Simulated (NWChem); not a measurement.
# HF/SBKJC-VDZ (core potential) run of AgH (SMILES [AgH])

Aim: a structure relaxation of AgH. 

The calculation is run with NWChem 7.3.0.

10 further runs of the same task are left out: 2 that didn't finish, 8 set aside as unsound or not needed.

**The experiment to reproduce.**

From Huber and Herzberg, Constants of Diatomic Molecules, for the gas: harmonic wavenumber 1759.9 cm⁻¹.

How close the calculation comes is told below.

## (1) Starting point

AgH: 2 atoms, total charge 0, spin state singlet. SMILES: `[AgH]`. Geometry: the measured bond length. The run starts from this shape.

Bond lengths: Ag1–H2 1.618 Å.

## (2) A geometry optimisation at HF/SBKJC-VDZ (core potential)

File sp.xyz:

```xyz
2
AgH
Ag     0.000000     0.000000     0.000000
H      0.000000     0.000000     1.618100
```

File sp.nw:

```
START sp
TITLE "AgH"
memory stack 880 mb heap 220 mb global 1100 mb
GEOMETRY
   load sp.xyz
END
BASIS "ao basis" spherical bse
   * library SBKJC-VDZ
END
ECP bse
   Ag library SBKJC-VDZ
END
SCF
   thresh 1e-08
   maxiter 80
   noprint "final vectors analysis"
END
DRIVER
   tight
   maxiter 40
END
TASK scf optimize
TASK scf frequencies
```

Launch:

```
$ nwchem sp.nw > sp.out
```

Log:

```text
[...]
 Group name             C4v
[...]
  functions       =    33
[...]
  wavefunction    = RHF
[...]
         Total SCF energy =   -145.941915467435
[...]
@    0    -145.94191547  0.0D+00  0.02123  0.02123  0.00000  0.00000      2.1
[...]
         Total SCF energy =   -145.942899624118
[...]
@    1    -145.94369118 -1.8D-03  0.00239  0.00239  0.04535  0.07855      4.6
[...]
@    2    -145.94371978 -2.9D-05  0.00003  0.00003  0.00689  0.01194      7.1
[...]
         Total SCF energy =   -145.943719789207
[...]
@    3    -145.94371979 -5.0D-09  0.00000  0.00000  0.00008  0.00013      8.2
[...]
         Total SCF energy =   -145.943719790922
[...]
         Total SCF energy =   -145.943719790922
[...]
                         RHF ENERGY GRADIENTS
    atom               coordinates                        gradient
                 x          y          z           x          y          z
   1 Ag      0.000000   0.000000  -0.154322    0.000000   0.000000   0.000000
   2 H       0.000000   0.000000   3.084681    0.000000   0.000000  -0.000000
[...]
@    4    -145.94371979 -1.7D-09  0.00000  0.00000  0.00000  0.00000      9.0
[...]
      Optimization converged
[...]
@    4    -145.94371979 -1.7D-09  0.00000  0.00000  0.00000  0.00000      9.0
[...]
         Total SCF energy =   -145.943719790921
      One-electron energy =   -272.665685560500
      Two-electron energy =    120.855963535544
 Nuclear repulsion energy =      5.866002234035
        Time for solution =      0.1s
[...]
 Zero-Point correction to Energy  =    2.284 kcal/mol  (  0.003640 au)
 Thermal correction to Energy     =    3.767 kcal/mol  (  0.006003 au)
 Thermal correction to Enthalpy   =    4.359 kcal/mol  (  0.006947 au)
 Total Entropy                    =   49.042 cal/mol-K
   - Translational                =   39.927 cal/mol-K (mol. weight = 107.9129)
   - Rotational                   =    9.108 cal/mol-K (symmetry #  =        1)
   - Vibrational                  =    0.008 cal/mol-K
 Cv (constant volume heat capacity) =    5.019 cal/mol-K
   - Translational                  =    2.979 cal/mol-K
   - Rotational                     =    1.986 cal/mol-K
   - Vibrational                    =    0.053 cal/mol-K
[...]
 Normal Eigenvalue ||           Projected Infra Red Intensities
  Mode   [cm**-1]  || [atomic units] [(debye/angs)**2] [(KM/mol)] [arbitrary]
 ------ ---------- || -------------- ----------------- ---------- -----------
    1       -0.000 ||    0.000000           0.000         0.000       0.000
    2        0.000 ||    0.002782           0.064         2.712       0.220
    3        0.000 ||    0.002782           0.064         2.712       0.220
    4        0.000 ||    0.295147           6.809       287.724      23.386
    5        0.000 ||    0.295147           6.809       287.724      23.386
    6     1598.655 ||    0.161388           3.723       157.329      12.787
 ----------------------------------------------------------------------------
[...]
```

Wall time 12 s (1 thread of Intel Xeon Platinum 8259CL at 2.50GHz (Skylake/Cascade Lake), shared host); peak memory 0.11 GiB.

The path in brief:

```csv
step,energy from the first frame kept (eV)
0,0.0000
1,-0.0483
2,-0.0491
3,-0.0491
4,-0.0491
```

After the run. Bond lengths: Ag1–H2 1.714 Å.

## (3) What came out

Level: HF/SBKJC-VDZ (core potential).

```
                                                 quantity             value
                                  total energy at the end     -145.94372 Eh
                                            dipole moment            4.49 D
                                              bond length           1.714 Å
                                      harmonic wavenumber         1599 cm⁻¹
                                        zero-point energy        9.6 kJ/mol
ideal-gas entropy at 298.15 K (symmetry number 1 as used)  49.0 cal/(mol K)
```

What this shows: At the final geometry: Bond lengths: Ag1–H2 1.714 Å. The one mode is real, so the shape is a minimum at this level. The optimisation took 5 steps and changed the energy by -0.049 eV. The measured harmonic wavenumber is 1760 cm⁻¹ (Huber and Herzberg, Constants of Diatomic Molecules); the computed value is 161 cm⁻¹ (9 %) too low.
